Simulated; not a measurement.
# AlAsH (quartet): PBE, r2SCAN, PBE0, B3LYP, wB97M-V, B2PLYP over vertical spin and charge gaps, cc-pVDZ, part 2 of 3

Gaussian basis; cc-pVDZ, all electrons in the functionals, frozen cores in the correlation of double hybrids and RPA.

### 15 PBE0, charge 1, triplet

File in.yaml:

```yaml
crystal:
  periodic: [false, false, false]
  atoms:
    - {symbol: Al, position_ang: [0.000000, 0.029431, 1.850804]}
    - {symbol: As, position_ang: [0.000000, -0.030581, -0.654394]}
    - {symbol: H, position_ang: [0.000000, 1.485283, -0.902155]}
basis:
  gaussian: {orbitals: cc-pVDZ}
total_charge: 1
magnetization: {spin_polarized: true, initial_magnetization: 2}
hamiltonian: {xc: {name: PBE0}}
output: {forces: true, orbitals: {seedname: orbitals}}
```

Started as:

```
dft run in.yaml --threads 1 --pin off --events-out ev --progress --plain --max-ram 4096MiB --backend cpu
```

What it wrote:

```text
Functional definition: PBE0
  name "PBE0"
  cite "Adamo & Barone, J. Chem. Phys. 110, 6158 (1999) doi:10.1063/1.478522"
  cite "Perdew, Burke & Ernzerhof, Phys. Rev. Lett. 77, 3865 (1996) doi:10.1103/PhysRevLett.77.3865"
  parent pbe
  parameter a = 0.25
  parameter kappa = 0.804
  parameter beta = 0.06672455060314922
  exchange = (1 - a)*pbe_x(kappa = kappa, mu = beta*pi^2/3) + a*exact_x
  correlation = pbe_c(beta = beta)
555 factors; integrals over basis functions are off by at most 1.2e-3 eV
mean field evaluation 1: about -67431.7431 eV, gradient 1.5e1 eV
mean field evaluation 2: about -67426.5819 eV, gradient 2.8e1 eV
mean field evaluation 4: about -67434.4655 eV, gradient 1.2e0 eV
mean field evaluation 8: about -67434.4998 eV, gradient 2.6e-2 eV
mean field evaluation 16: about -67434.4999 eV, gradient 1.1e-4 eV
mean field -67434.49987024 eV, -2478.1721614857 hartree, gradient 2.7e-5 eV, S^2 2.015298; 0 other end points of the search recorded, 0 dependent functions left out
the calculation of the forces begins
reference -67434.49989408 eV, -2478.1721623616 hartree; 24, 22 occupied and 26, 28 virtual orbitals, 555 factors
Total energy: -67434.49989408 eV, -2478.1721623616 hartree
Atom 0 at     0.000000     0.029431     1.850804 Å, force     0.000000     0.134294     0.370833 eV/Å
Atom 1 at     0.000000    -0.030581    -0.654394 Å, force    -0.000000    -0.115146    -0.581220 eV/Å
Atom 2 at     0.000000     1.485283    -0.902155 Å, force    -0.000000    -0.019148     0.210387 eV/Å
Dipole moment:     0.000000     0.106740     1.031593 e Å
```

Run time: 2.1 s. Hardware: 1 thread of AMD EPYC 7R13, shared host.

From the report: ⟨S²⟩ of the determinant 2.015 (pure triplet: 2.00).

From charge 0, quartet: +571.2 kJ/mol.

### 16 PBE0, charge 1, quintet

Changes to in.yaml since step 15:

```diff
@@ -9,3 +9,3 @@
 total_charge: 1
-magnetization: {spin_polarized: true, initial_magnetization: 2}
+magnetization: {spin_polarized: true, initial_magnetization: 4}
 hamiltonian: {xc: {name: PBE0}}
```

Same command.

What it wrote:

```text
Functional definition: PBE0
  name "PBE0"
  cite "Adamo & Barone, J. Chem. Phys. 110, 6158 (1999) doi:10.1063/1.478522"
  cite "Perdew, Burke & Ernzerhof, Phys. Rev. Lett. 77, 3865 (1996) doi:10.1103/PhysRevLett.77.3865"
  parent pbe
  parameter a = 0.25
  parameter kappa = 0.804
  parameter beta = 0.06672455060314922
  exchange = (1 - a)*pbe_x(kappa = kappa, mu = beta*pi^2/3) + a*exact_x
  correlation = pbe_c(beta = beta)
555 factors; integrals over basis functions are off by at most 1.2e-3 eV
mean field evaluation 1: about -67427.8631 eV, gradient 1.4e1 eV
mean field evaluation 2: about -67425.3697 eV, gradient 2.1e1 eV
mean field evaluation 4: about -67430.4095 eV, gradient 1.1e0 eV
mean field evaluation 8: about -67430.4725 eV, gradient 1.1e-1 eV
mean field evaluation 16: about -67430.4731 eV, gradient 4.5e-4 eV
mean field -67430.47311151 eV, -2478.0241808317 hartree, gradient 9.4e-6 eV, S^2 6.002376; 1 other end points of the search recorded, 0 dependent functions left out
the calculation of the forces begins
reference -67430.47313763 eV, -2478.0241817915 hartree; 25, 21 occupied and 25, 29 virtual orbitals, 555 factors
Total energy: -67430.47313763 eV, -2478.0241817915 hartree
Atom 0 at     0.000000     0.029431     1.850804 Å, force     0.000000    -0.640642     0.534796 eV/Å
Atom 1 at     0.000000    -0.030581    -0.654394 Å, force    -0.000000     0.855614     0.510001 eV/Å
Atom 2 at     0.000000     1.485283    -0.902155 Å, force    -0.000000    -0.214972    -1.044796 eV/Å
Dipole moment:     0.000000     0.131329     0.450324 e Å
```

Run time: 2.5 s. Hardware: 1 thread of AMD EPYC 7R13, shared host.

From the report: ⟨S²⟩ of the determinant 6.002 (pure quintet: 6.00).

From charge 0, quartet: +959.7 kJ/mol.

### 17 B3LYP, charge 0, quartet

File in.yaml:

```yaml
crystal:
  periodic: [false, false, false]
  atoms:
    - {symbol: Al, position_ang: [0.000000, 0.029431, 1.850804]}
    - {symbol: As, position_ang: [0.000000, -0.030581, -0.654394]}
    - {symbol: H, position_ang: [0.000000, 1.485283, -0.902155]}
basis:
  gaussian: {orbitals: cc-pVDZ}
magnetization: {spin_polarized: true, initial_magnetization: 3}
hamiltonian: {xc: {name: B3LYP}}
```

The command is unchanged.

What it wrote, cut to the lines that bear on the results:

```text
Functional definition: B3LYP
  name "B3LYP"
  cite "Stephens, Devlin, Chabalowski & Frisch, J. Phys. Chem. 98, 11623 (1994) doi:10.1021/j100096a001"
  cite "Becke, Phys. Rev. A 38, 3098 (1988) doi:10.1103/PhysRevA.38.3098"
  cite "Lee, Yang & Parr, Phys. Rev. B 37, 785 (1988) doi:10.1103/PhysRevB.37.785"
  cite "Vosko, Wilk & Nusair, Can. J. Phys. 58, 1200 (1980) doi:10.1139/p80-159"
[...]
555 factors; integrals over basis functions are off by at most 1.2e-3 eV
[...]
mean field -67452.49978816 eV, -2478.8336462683 hartree, gradient 4.2e-6 eV, S^2 3.755909; 4 other end points of the search recorded, 0 dependent functions left out
reference -67452.49997754 eV, -2478.8336532279 hartree; 25, 22 occupied and 25, 28 virtual orbitals, 555 factors
Total energy: -67452.49997754 eV, -2478.8336532279 hartree
```

Run time: 3.8 s. Hardware: 1 thread of AMD EPYC 7R13, shared host.

From the report: ⟨S²⟩ of the determinant 3.756 (pure quartet: 3.75).

### 18 B3LYP, charge 0, doublet

Changes to in.yaml since step 17:

```diff
@@ -8,3 +8,3 @@
   gaussian: {orbitals: cc-pVDZ}
-magnetization: {spin_polarized: true, initial_magnetization: 3}
+magnetization: {spin_polarized: true, initial_magnetization: 1}
 hamiltonian: {xc: {name: B3LYP}}
```

The command is unchanged.

What it wrote, cut to the lines that bear on the results:

```text
Functional definition: B3LYP
  name "B3LYP"
  cite "Stephens, Devlin, Chabalowski & Frisch, J. Phys. Chem. 98, 11623 (1994) doi:10.1021/j100096a001"
  cite "Becke, Phys. Rev. A 38, 3098 (1988) doi:10.1103/PhysRevA.38.3098"
  cite "Lee, Yang & Parr, Phys. Rev. B 37, 785 (1988) doi:10.1103/PhysRevB.37.785"
  cite "Vosko, Wilk & Nusair, Can. J. Phys. 58, 1200 (1980) doi:10.1139/p80-159"
[...]
555 factors; integrals over basis functions are off by at most 1.2e-3 eV
[...]
mean field -67454.16005741 eV, -2478.8946600379 hartree, gradient 6.5e-6 eV, S^2 0.752493; 8 other end points of the search recorded, 0 dependent functions left out
reference -67454.16024486 eV, -2478.8946669268 hartree; 24, 23 occupied and 26, 27 virtual orbitals, 555 factors
Total energy: -67454.16024486 eV, -2478.8946669268 hartree
```

Wall time 6 s (1 thread of AMD EPYC 7R13, shared host).

From the report: ⟨S²⟩ of the determinant 0.752 (pure doublet: 0.75).

From charge 0, quartet: -160.2 kJ/mol.

### 19 B3LYP, charge 0, sextet

Changes to in.yaml since step 18:

```diff
@@ -8,3 +8,3 @@
   gaussian: {orbitals: cc-pVDZ}
-magnetization: {spin_polarized: true, initial_magnetization: 1}
+magnetization: {spin_polarized: true, initial_magnetization: 5}
 hamiltonian: {xc: {name: B3LYP}}
```

Launched as before.

What it wrote, cut to the lines that bear on the results:

```text
Functional definition: B3LYP
  name "B3LYP"
  cite "Stephens, Devlin, Chabalowski & Frisch, J. Phys. Chem. 98, 11623 (1994) doi:10.1021/j100096a001"
  cite "Becke, Phys. Rev. A 38, 3098 (1988) doi:10.1103/PhysRevA.38.3098"
  cite "Lee, Yang & Parr, Phys. Rev. B 37, 785 (1988) doi:10.1103/PhysRevB.37.785"
  cite "Vosko, Wilk & Nusair, Can. J. Phys. 58, 1200 (1980) doi:10.1139/p80-159"
[...]
555 factors; integrals over basis functions are off by at most 1.2e-3 eV
[...]
mean field -67448.05326316 eV, -2478.6702394886 hartree, gradient 5.5e-5 eV, S^2 8.752244; 0 other end points of the search recorded, 0 dependent functions left out
reference -67448.05345433 eV, -2478.6702465138 hartree; 26, 21 occupied and 24, 29 virtual orbitals, 555 factors
Total energy: -67448.05345433 eV, -2478.6702465138 hartree
```

Run time: 1.7 s. Hardware: 1 thread of AMD EPYC 7R13, shared host.

From the report: ⟨S²⟩ of the determinant 8.752 (pure sextet: 8.75).

From charge 0, quartet: +429.0 kJ/mol.

### 20 B3LYP, charge 1, triplet

Changes to in.yaml since step 19:

```diff
@@ -8,3 +8,4 @@
   gaussian: {orbitals: cc-pVDZ}
-magnetization: {spin_polarized: true, initial_magnetization: 5}
+total_charge: 1
+magnetization: {spin_polarized: true, initial_magnetization: 2}
 hamiltonian: {xc: {name: B3LYP}}
```

Launched as before.

What it wrote, cut to the lines that bear on the results:

```text
Functional definition: B3LYP
  name "B3LYP"
  cite "Stephens, Devlin, Chabalowski & Frisch, J. Phys. Chem. 98, 11623 (1994) doi:10.1021/j100096a001"
  cite "Becke, Phys. Rev. A 38, 3098 (1988) doi:10.1103/PhysRevA.38.3098"
  cite "Lee, Yang & Parr, Phys. Rev. B 37, 785 (1988) doi:10.1103/PhysRevB.37.785"
  cite "Vosko, Wilk & Nusair, Can. J. Phys. 58, 1200 (1980) doi:10.1139/p80-159"
[...]
555 factors; integrals over basis functions are off by at most 1.2e-3 eV
[...]
mean field -67446.72360462 eV, -2478.6213754386 hartree, gradient 4.8e-5 eV, S^2 2.009714; 0 other end points of the search recorded, 0 dependent functions left out
reference -67446.72379588 eV, -2478.6213824671 hartree; 24, 22 occupied and 26, 28 virtual orbitals, 555 factors
Total energy: -67446.72379588 eV, -2478.6213824671 hartree
```

It took 1.7 s on 1 thread of AMD EPYC 7R13, shared host.

From the report: ⟨S²⟩ of the determinant 2.010 (pure triplet: 2.00).

From charge 0, quartet: +557.3 kJ/mol.

### 21 B3LYP, charge 1, quintet

Changes to in.yaml since step 20:

```diff
@@ -9,3 +9,3 @@
 total_charge: 1
-magnetization: {spin_polarized: true, initial_magnetization: 2}
+magnetization: {spin_polarized: true, initial_magnetization: 4}
 hamiltonian: {xc: {name: B3LYP}}
```

Same command.

What it wrote, cut to the lines that bear on the results:

```text
Functional definition: B3LYP
  name "B3LYP"
  cite "Stephens, Devlin, Chabalowski & Frisch, J. Phys. Chem. 98, 11623 (1994) doi:10.1021/j100096a001"
  cite "Becke, Phys. Rev. A 38, 3098 (1988) doi:10.1103/PhysRevA.38.3098"
  cite "Lee, Yang & Parr, Phys. Rev. B 37, 785 (1988) doi:10.1103/PhysRevB.37.785"
  cite "Vosko, Wilk & Nusair, Can. J. Phys. 58, 1200 (1980) doi:10.1139/p80-159"
[...]
555 factors; integrals over basis functions are off by at most 1.2e-3 eV
[...]
mean field -67442.38794867 eV, -2478.4620430212 hartree, gradient 8.2e-6 eV, S^2 6.001698; 1 other end points of the search recorded, 0 dependent functions left out
reference -67442.38814395 eV, -2478.4620501975 hartree; 25, 21 occupied and 25, 29 virtual orbitals, 555 factors
Total energy: -67442.38814395 eV, -2478.4620501975 hartree
```

Run time: 2 s. Hardware: 1 thread of AMD EPYC 7R13, shared host.

From the report: ⟨S²⟩ of the determinant 6.002 (pure quintet: 6.00).

From charge 0, quartet: +975.6 kJ/mol.

### 22 wB97M-V, charge 0, quartet

Changes to in.yaml since step 21:

```diff
@@ -8,4 +8,4 @@
   gaussian: {orbitals: cc-pVDZ}
-total_charge: 1
-magnetization: {spin_polarized: true, initial_magnetization: 4}
-hamiltonian: {xc: {name: B3LYP}}
+magnetization: {spin_polarized: true, initial_magnetization: 3}
+hamiltonian: {xc: {name: wB97M-V}}
+output: {forces: true, orbitals: {seedname: orbitals}}
```

The command is unchanged.

What it wrote:

```text
Functional definition: wB97M-V
  name "wB97M-V"
  cite "Mardirossian & Head-Gordon, J. Chem. Phys. 144, 214110 (2016) doi:10.1063/1.4952647"
  cite "Becke, J. Chem. Phys. 107, 8554 (1997) doi:10.1063/1.475007"
  cite "Vydrov & Van Voorhis, J. Chem. Phys. 133, 244103 (2010) doi:10.1063/1.3521275"
  # Of w^i u^j: cxij and so on, Table III.
  parameter omega = 0.3/bohr
  parameter cx = 0.15
  parameter cx01 = 1.007
  parameter cx10 = 0.259
  parameter css00 = 0.443
  parameter css04 = -1.437
  parameter css10 = -4.535
  parameter css20 = -3.390
  parameter css43 = 4.278
  parameter cos00 = 1.000
  parameter cos10 = 1.358
  parameter cos20 = 2.924
  parameter cos21 = -8.812
  parameter cos60 = -1.390
  parameter cos61 = 9.142
  parameter b = 6.0
  parameter c = 0.01
  gx(w, u) = 1 - cx + cx01*u + cx10*w
  gss(w, u) = css00 + css04*u^4 + css10*w + css20*w^2 + css43*w^4*u^3
  gos(w, u) = cos00 + cos10*w + (cos20 + cos21*u)*w^2 + (cos60 + cos61*u)*w^6
  exchange = spin_sum(e_x_unif_sr(omega)*gx(b97_w, b97_u_x)) + cx*exact_x_sr(omega) + exact_x_lr(omega)
  correlation = spin_sum(e_c_pw_mod_same_spin*gss(b97_w, b97_u_same))
      + integral(e_c_pw_mod_opposite_spin*gos(b97_w_opposite, b97_u_opposite)) + vv10(b, c)
555 factors; integrals over basis functions are off by at most 1.2e-3 eV
164 factors; integrals over basis functions are off by at most 1.5e-5 eV
mean field evaluation 1: about -67446.3934 eV, gradient 4.0e0 eV
mean field evaluation 2: about -67446.6730 eV, gradient 1.5e0 eV
mean field evaluation 4: about -67446.7541 eV, gradient 4.1e-1 eV
mean field evaluation 8: about -67446.7784 eV, gradient 1.0e-1 eV
mean field evaluation 16: about -67446.7793 eV, gradient 2.1e-4 eV
mean field evaluation 32: about -67446.6263 eV, gradient 1.1e0 eV
mean field -67446.77925203 eV, -2478.6234204432 hartree, gradient 9.9e-7 eV, S^2 3.759277; 1 other end points of the search recorded, 0 dependent functions left out
the calculation of the forces begins
reference -67446.77928362 eV, -2478.6234216041 hartree; 25, 22 occupied and 25, 28 virtual orbitals, 555 factors
Total energy: -67446.77928362 eV, -2478.6234216041 hartree
Atom 0 at     0.000000     0.029431     1.850804 Å, force    -0.000000    -0.001468     0.252141 eV/Å
Atom 1 at     0.000000    -0.030581    -0.654394 Å, force    -0.000000     0.005133    -0.240332 eV/Å
Atom 2 at     0.000000     1.485283    -0.902155 Å, force     0.000000    -0.003664    -0.011809 eV/Å
Dipole moment:     0.000000     0.062044    -0.076334 e Å
```

It took 16 s on 1 thread of AMD EPYC 7R13, shared host; peak memory 0.27 GiB.

From the report: ⟨S²⟩ of the determinant 3.759 (pure quartet: 3.75).

### 23 wB97M-V, charge 0, doublet

Changes to in.yaml since step 22:

```diff
@@ -8,3 +8,3 @@
   gaussian: {orbitals: cc-pVDZ}
-magnetization: {spin_polarized: true, initial_magnetization: 3}
+magnetization: {spin_polarized: true, initial_magnetization: 1}
 hamiltonian: {xc: {name: wB97M-V}}
```

Same command.

What it wrote:

```text
Functional definition: wB97M-V
  name "wB97M-V"
  cite "Mardirossian & Head-Gordon, J. Chem. Phys. 144, 214110 (2016) doi:10.1063/1.4952647"
  cite "Becke, J. Chem. Phys. 107, 8554 (1997) doi:10.1063/1.475007"
  cite "Vydrov & Van Voorhis, J. Chem. Phys. 133, 244103 (2010) doi:10.1063/1.3521275"
  # Of w^i u^j: cxij and so on, Table III.
  parameter omega = 0.3/bohr
  parameter cx = 0.15
  parameter cx01 = 1.007
  parameter cx10 = 0.259
  parameter css00 = 0.443
  parameter css04 = -1.437
  parameter css10 = -4.535
  parameter css20 = -3.390
  parameter css43 = 4.278
  parameter cos00 = 1.000
  parameter cos10 = 1.358
  parameter cos20 = 2.924
  parameter cos21 = -8.812
  parameter cos60 = -1.390
  parameter cos61 = 9.142
  parameter b = 6.0
  parameter c = 0.01
  gx(w, u) = 1 - cx + cx01*u + cx10*w
  gss(w, u) = css00 + css04*u^4 + css10*w + css20*w^2 + css43*w^4*u^3
  gos(w, u) = cos00 + cos10*w + (cos20 + cos21*u)*w^2 + (cos60 + cos61*u)*w^6
  exchange = spin_sum(e_x_unif_sr(omega)*gx(b97_w, b97_u_x)) + cx*exact_x_sr(omega) + exact_x_lr(omega)
  correlation = spin_sum(e_c_pw_mod_same_spin*gss(b97_w, b97_u_same))
      + integral(e_c_pw_mod_opposite_spin*gos(b97_w_opposite, b97_u_opposite)) + vv10(b, c)
555 factors; integrals over basis functions are off by at most 1.2e-3 eV
164 factors; integrals over basis functions are off by at most 1.5e-5 eV
mean field evaluation 1: about -67446.9099 eV, gradient 1.0e1 eV
mean field evaluation 2: about -67447.4541 eV, gradient 1.1e1 eV
mean field evaluation 4: about -67448.3701 eV, gradient 2.9e-1 eV
mean field evaluation 8: about -67448.3815 eV, gradient 5.9e-2 eV
mean field evaluation 16: about -67448.3818 eV, gradient 1.2e-3 eV
mean field evaluation 32: about -67448.6545 eV, gradient 4.1e-4 eV
mean field -67448.65452630 eV, -2478.6923355015 hartree, gradient 1.0e-5 eV, S^2 0.752441; 2 other end points of the search recorded, 0 dependent functions left out
the calculation of the forces begins
reference -67448.65455886 eV, -2478.6923366979 hartree; 24, 23 occupied and 26, 27 virtual orbitals, 555 factors
Total energy: -67448.65455886 eV, -2478.6923366979 hartree
Atom 0 at     0.000000     0.029431     1.850804 Å, force    -0.000000     0.117428     0.213284 eV/Å
Atom 1 at     0.000000    -0.030581    -0.654394 Å, force     0.000000    -0.032151    -0.412847 eV/Å
Atom 2 at     0.000000     1.485283    -0.902155 Å, force     0.000000    -0.085277     0.199562 eV/Å
Dipole moment:     0.000000     0.083963     0.251060 e Å
```

Run time: 20 s. Hardware: 1 thread of AMD EPYC 7R13, shared host; peak memory 0.26 GiB.

From the report: ⟨S²⟩ of the determinant 0.752 (pure doublet: 0.75).

From charge 0, quartet: -180.9 kJ/mol.

### 24 wB97M-V, charge 0, sextet

Changes to in.yaml since step 23:

```diff
@@ -8,4 +8,4 @@
   gaussian: {orbitals: cc-pVDZ}
-magnetization: {spin_polarized: true, initial_magnetization: 1}
+magnetization: {spin_polarized: true, initial_magnetization: 5}
 hamiltonian: {xc: {name: wB97M-V}}
-output: {forces: true, orbitals: {seedname: orbitals}}
+output: {orbitals: {seedname: orbitals}}
```

Launched as before.

What it wrote, cut to the lines that bear on the results:

```text
Functional definition: wB97M-V
  name "wB97M-V"
  cite "Mardirossian & Head-Gordon, J. Chem. Phys. 144, 214110 (2016) doi:10.1063/1.4952647"
  cite "Becke, J. Chem. Phys. 107, 8554 (1997) doi:10.1063/1.475007"
  cite "Vydrov & Van Voorhis, J. Chem. Phys. 133, 244103 (2010) doi:10.1063/1.3521275"
  # Of w^i u^j: cxij and so on, Table III.
[...]
  gx(w, u) = 1 - cx + cx01*u + cx10*w
[...]
555 factors; integrals over basis functions are off by at most 1.2e-3 eV
164 factors; integrals over basis functions are off by at most 1.5e-5 eV
[...]
mean field -67442.34443103 eV, -2478.4604437773 hartree, gradient 8.6e-5 eV, S^2 8.752267; 0 other end points of the search recorded, 0 dependent functions left out
reference -67442.34446199 eV, -2478.4604449151 hartree; 26, 21 occupied and 24, 29 virtual orbitals, 555 factors
Total energy: -67442.34446199 eV, -2478.4604449151 hartree
```

Wall time 7 s (1 thread of AMD EPYC 7R13, shared host); peak memory 0.26 GiB.

From the report: ⟨S²⟩ of the determinant 8.752 (pure sextet: 8.75).

From charge 0, quartet: +427.9 kJ/mol.

### 25 wB97M-V, charge 1, triplet

Changes to in.yaml since step 24:

```diff
@@ -8,4 +8,5 @@
   gaussian: {orbitals: cc-pVDZ}
-magnetization: {spin_polarized: true, initial_magnetization: 5}
+total_charge: 1
+magnetization: {spin_polarized: true, initial_magnetization: 2}
 hamiltonian: {xc: {name: wB97M-V}}
-output: {orbitals: {seedname: orbitals}}
+output: {forces: true, orbitals: {seedname: orbitals}}
```

Same command.

What it wrote:

```text
Functional definition: wB97M-V
  name "wB97M-V"
  cite "Mardirossian & Head-Gordon, J. Chem. Phys. 144, 214110 (2016) doi:10.1063/1.4952647"
  cite "Becke, J. Chem. Phys. 107, 8554 (1997) doi:10.1063/1.475007"
  cite "Vydrov & Van Voorhis, J. Chem. Phys. 133, 244103 (2010) doi:10.1063/1.3521275"
  # Of w^i u^j: cxij and so on, Table III.
  parameter omega = 0.3/bohr
  parameter cx = 0.15
  parameter cx01 = 1.007
  parameter cx10 = 0.259
  parameter css00 = 0.443
  parameter css04 = -1.437
  parameter css10 = -4.535
  parameter css20 = -3.390
  parameter css43 = 4.278
  parameter cos00 = 1.000
  parameter cos10 = 1.358
  parameter cos20 = 2.924
  parameter cos21 = -8.812
  parameter cos60 = -1.390
  parameter cos61 = 9.142
  parameter b = 6.0
  parameter c = 0.01
  gx(w, u) = 1 - cx + cx01*u + cx10*w
  gss(w, u) = css00 + css04*u^4 + css10*w + css20*w^2 + css43*w^4*u^3
  gos(w, u) = cos00 + cos10*w + (cos20 + cos21*u)*w^2 + (cos60 + cos61*u)*w^6
  exchange = spin_sum(e_x_unif_sr(omega)*gx(b97_w, b97_u_x)) + cx*exact_x_sr(omega) + exact_x_lr(omega)
  correlation = spin_sum(e_c_pw_mod_same_spin*gss(b97_w, b97_u_same))
      + integral(e_c_pw_mod_opposite_spin*gos(b97_w_opposite, b97_u_opposite)) + vv10(b, c)
555 factors; integrals over basis functions are off by at most 1.2e-3 eV
164 factors; integrals over basis functions are off by at most 1.5e-5 eV
mean field evaluation 1: about -67439.6795 eV, gradient 1.2e1 eV
mean field evaluation 2: about -67440.8374 eV, gradient 7.7e0 eV
mean field evaluation 4: about -67441.2438 eV, gradient 3.4e-1 eV
mean field evaluation 8: about -67441.2576 eV, gradient 6.6e-2 eV
mean field evaluation 16: about -67441.2580 eV, gradient 2.3e-4 eV
mean field -67441.25795081 eV, -2478.4205163657 hartree, gradient 6.2e-5 eV, S^2 2.012477; 0 other end points of the search recorded, 0 dependent functions left out
the calculation of the forces begins
reference -67441.25798519 eV, -2478.4205176291 hartree; 24, 22 occupied and 26, 28 virtual orbitals, 555 factors
Total energy: -67441.25798519 eV, -2478.4205176291 hartree
Atom 0 at     0.000000     0.029431     1.850804 Å, force    -0.000000     0.136380     0.673104 eV/Å
Atom 1 at     0.000000    -0.030581    -0.654394 Å, force     0.000000    -0.018124    -0.891174 eV/Å
Atom 2 at     0.000000     1.485283    -0.902155 Å, force     0.000000    -0.118256     0.218071 eV/Å
Dipole moment:     0.000000     0.098836     1.032599 e Å
```

Wall time 7 s (1 thread of AMD EPYC 7R13, shared host); peak memory 0.26 GiB.

From the report: ⟨S²⟩ of the determinant 2.012 (pure triplet: 2.00).

From charge 0, quartet: +532.7 kJ/mol.

[end of part 2 of 3]
